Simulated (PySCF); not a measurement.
# 1-fluorobicyclo[2.2.1]heptane (C7H11F): geometry, NMR shifts, spin-spin couplings and electronic excitations

Aim: predict the NMR shifts, spin-spin couplings and electronic excitations of 1-fluorobicyclo[2.2.1]heptane (C7H11F) (`F[C@]12CC[C@H](CC1)C2`).

The runs use PySCF 2.14.0, with density-fitted response routines of our own; the level of theory stands in each step. All values are computed, except where a source is named. Atoms count from 0, in the outputs and in this text.

**1. The molecule as given**

19 atoms, charge 0, multiplicity 1; geometry from: GFN2-xTB.

Bonds of the start (Å): F0–C1 1.38, C1–C2 1.53, C2–C3 1.54, C3–C4 1.54, C4–C5 1.54, C5–C6 1.54, C4–C7 1.53, C6–C1 1.53, C7–C1 1.53, C2–H8 1.09, C2–H9 1.09, C3–H10 1.09, C3–H11 1.09, C4–H12 1.09, C5–H13 1.09, C5–H14 1.09, C6–H15 1.09, C6–H16 1.09, C7–H17 1.09, C7–H18 1.09.

**2. Optimising the geometry at PBE0-D3(BJ)/def2-SVP**

Job settings and geometry (Å):

```
{"job": {"xc": "PBE0", "basis": "def2-SVP", "d3": "d3bj", "grid": 1, "kind": "geom"}, "charge": 0, "multiplicity": 1}
F     -0.013790     0.929943    -2.334087
C     -0.010354     0.448311    -1.044676
C     -1.332084     0.698453    -0.314199
C     -1.255582    -0.311975     0.846607
C      0.095450    -1.007097     0.621917
C      1.217477    -0.011646     0.952148
C      1.147073     0.999703    -0.208234
C      0.167181    -1.063727    -0.903218
H     -2.167362     0.490681    -0.982925
H     -1.416662     1.729880     0.024393
H     -2.070671    -1.033448     0.793697
H     -1.301526     0.174505     1.819910
H      0.188535    -1.957302     1.145345
H      1.063806     0.461706     1.920906
H      2.183016    -0.516623     0.975110
H      2.060777     1.004954    -0.802483
H      0.953834     2.017780     0.126156
H      1.123362    -1.415294    -1.284582
H     -0.642283    -1.629554    -1.359244
```

**Question.** This job is followed by: GIAO PBE0/pcSseg-1 NMR shielding, non-relativistic, gas phase; B3LYP/pcJ-1 indirect spin-spin coupling, non-relativistic, gas phase; TDDFT CAM-B3LYP/def2-SVPD, vertical, gas phase, core orbitals frozen in the response; GIAO KT3/pcSseg-1 NMR shielding, non-relativistic, gas phase. What will the session give for the following? point group; rotational constants (main isotopes); 13C shifts against TMS (PBE0/pcSseg-1, means over atoms taken as alike); 1H shifts against TMS (PBE0/pcSseg-1, means over atoms taken as alike); 19F shifts against CFCl3 (PBE0/pcSseg-1); largest coupling of the table (B3LYP/pcJ-1); lowest singlet (CAM-B3LYP/def2-SVPD); brightest single state of those computed; lowest triplet; vertical ionisation energy (ΔSCF); range of the shift of F0.

As calculated:

```
                                                               quantity                                   value
                                                            point group                                      Cs
                                   rotational constants (main isotopes)                    3.19, 2.18, 1.84 GHz
13C shifts against TMS (PBE0/pcSseg-1, means over atoms taken as alike)       102.1, 42.8, 35.2, 34.9, 31.8 ppm
 1H shifts against TMS (PBE0/pcSseg-1, means over atoms taken as alike)  1.78, 1.76, 1.71, 1.45, 1.34, 1.29 ppm
                               19F shifts against CFCl3 (PBE0/pcSseg-1)                              -207.0 ppm
                               measured, and computed on the same scale                 F0 δ -182.0, -207.0 ppm
                            largest coupling of the table (B3LYP/pcJ-1)                1J(F,C) F0–C1, -265.8 Hz
                                   lowest singlet (CAM-B3LYP/def2-SVPD)             8.16 eV (152 nm), f = 0.000
                               brightest single state of those computed             state 8, 9.14 eV, f = 0.043
                                                         lowest triplet                                 7.97 eV
                                      vertical ionisation energy (ΔSCF)                                10.49 eV
                                               range of the shift of F0                    -220.9 to -207.0 ppm
```

In words: Over 3 steps the energy fell by 0.032 eV; of the close pairs, C7–H18 changed most, 1.088 to 1.101 Å. C1 (fully substituted sp3 carbon bonded to F) lies farthest downfield among carbon, at 102.1 ppm; pulled downfield by the heteroatom. At PBE0/pcSseg-1: The largest span, 101 ppm, is at C1, where the paramagnetic term is -158 ppm. Vibration, temperature and solvent are missing from the calculation, and it holds one conformer, so part of the miss against the measured shifts is not the functional's. Of the pairs tabulated at B3LYP/pcJ-1, F0–C1 couples most strongly (-265.8 Hz; Fermi contact -301.8 Hz). Couplings across rotatable bonds belong to this one conformer; where others are populated, the observed values are averages. The lowest singlet, at 8.16 eV, is HOMO→LUMO 0.94 and is dark; of the 10 states computed, the strongest absorption comes from state 8 at 9.14 eV. The lowest triplet lies 0.19 eV below the lowest singlet (triplets in Tamm-Dancoff, singlets in full TDDFT). The orbital energy would give 9.74 eV for ionisation, ΔSCF gives 10.49 eV. In ppm, F0 moves most: its shift spreads over 13.9 ppm, from -220.9 (KT3/pcSseg-1) to -207.0 (PBE0/pcSseg-1).

**Sources of the measured values.**

From G. Saielli, R. Bini, A. Bagno, Computational 19F NMR. 2. Organic compounds, RSC Adv. 2014, ESI (exp. from Berger-Braun-Kalinowski 1994 and Everett 1995): 19F shift of F0 against CFCl3 (phase not stated) -182 ppm.

Wall time of the runs with 19 atoms in the input: PBE0/pcSseg-1 NMR shielding, 22 s; KT3/pcSseg-1 NMR shielding, 34 s; PBE0-D3(BJ)/def2-SVP geometry optimisation, 41 s; B3LYP/pcJ-1 indirect spin-spin coupling, 94 s; TDDFT CAM-B3LYP/def2-SVPD, 4 min. They ran on one thread (processor not recorded). Each time covers all that its run computed.
